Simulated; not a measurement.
# NaPt2 (Fd-3m): frozen displacement of one atom, by script

Wanted for NaPt2 (Fd-3m): a frozen displacement of one atom.

All numbers are computed with an electronic-structure code through its Python package. Level of theory: DFT r2SCAN, plane waves, norm-conserving potentials.

## Step 1: Starting point

It takes space group Fd-3m (No. 227, cubic). Conventional cell: a = 7.482 Å, b = 7.482 Å, c = 7.482 Å, α = 90.00°, β = 90.00°, γ = 90.00°. Around Na (site symmetry -43m) lie 12 Pt at 3.10 Å and 4 Na at 3.24 Å. Pt (site symmetry -3m) is surrounded by 6 Pt at 2.65 Å.

The script holds or builds the structure itself.

## Step 2: Script

Input file napt2.py:

```python
import dft as az
from ase import Atoms
import numpy as np

KMESH = (3, 3, 3)
MIXING_BETA = 0.7
SCF_TOL = 1e-09

atoms = Atoms(
    ['Na', 'Na', 'Pt', 'Pt', 'Pt', 'Pt'],
    scaled_positions=[
        (0.75, 0.75, 0.75),
        (0.5, 0.5, 0.5),
        (0.125, 0.125, 0.125),
        (0.625, 0.125, 0.125),
        (0.125, 0.125, 0.625),
        (0.125, 0.625, 0.125),
    ],
    cell=[
        (0.0, 3.741, 3.741),
        (3.741, 0.0, 3.741),
        (3.741, 3.741, 0.0),
    ],
    pbc=True,
)
system = az.Crystal.from_ase(atoms)

inverse = np.linalg.inv(np.array(system.lattice.vectors))
home = np.array(system.sites[3].position)
values = np.linspace(-0.2, 0.2, 5)
energies, pulls = [], []
for shift in values:
    moved = system.move(3, to=home + shift * inverse[0])
    base = (
        moved.calculation()
        .functional(az.Functional.R2SCAN)
        .pseudopotentials('nc')
        .kpoints(*KMESH, center='monkhorst-pack')
        .occupations(az.OccupationsMethod.FERMI_DIRAC)
        .mixing('broyden', beta=MIXING_BETA)
        .scf(tolerance=SCF_TOL)
        .forces()
    )
    report = base.run().report
    energies.append(report['free_energy_ev'])
    pulls.append(report['forces_ev_ang'][3][0])

print('shift (A)   dE (eV)   force along x (eV/A)')
for shift, e, f in zip(values, energies, pulls):
    print(f'{shift:8.3f} {e - energies[2]:10.5f} {f:12.4f}')
print(f'stiffness from energies {2 * np.polyfit(values, energies, 2)[0]:.3f}, from forces {-np.polyfit(values, pulls, 1)[0]:.3f} eV/A^2')
```

## Step 3: Running it

On the command line:

```bash
$ python napt2.py
```

Log:

```text
DeckWarning: basis.ecutwfc = 1250 eV, auto-derived from the records' recommended cutoffs: set by Na (normal level)
shift (A)   dE (eV)   force along x (eV/A)
  -0.200    0.21265       2.1861
  -0.100    0.05218       1.0491
   0.000    0.00000       0.0000
   0.100    0.05218      -1.0491
   0.200    0.21265      -2.1861
stiffness from energies 10.661, from forces 10.842 eV/A^2
```

(Warnings from the package without file and line.)

Wall time 5 min (1 thread of Arm Neoverse V1, shared host); peak memory 1.7 GiB.

## Step 4: The runs side by side

One row for each of the 5 runs:

```tsv
run	shift of atom 4 from run 1 (Å)	energy from run 3 (meV/atom)	SCF cycles	CPU time (s)
1	0.000	35.44	13	69
2	0.100	8.70	13	70
3	0.200	0.00	12	20
4	0.300	8.70	13	71
5	0.400	35.44	13	71
```

Energies are free energies F = E - TS of the smeared occupations. 

## Step 5: What came out

```
                                    quantity           value
                               runs compared               5
                             range of energy  35.44 meV/atom
lowest point, shift of atom 4 from run 1 (Å)           0.200
```

What this shows: The curvature of the energy gives 10.661 eV/Å² and the slope of the force 10.842 eV/Å², a positive curvature. Reading the output:
- Such functionals run on norm-conserving files made under PBE, which can move pressures by some GPa.
- For a metal this mesh is coarse.
- In a metal a curvature from energy changes of a few meV or less hangs on mesh and smearing, in size and even in sign.
- Spin-orbit coupling, which matters for elements this heavy, is left out.
- All periodic images of the atom move with it, so the curvature is one diagonal element of the zone-centre force constants and no normal mode; a positive value doesn't exclude soft modes in which several atoms move.
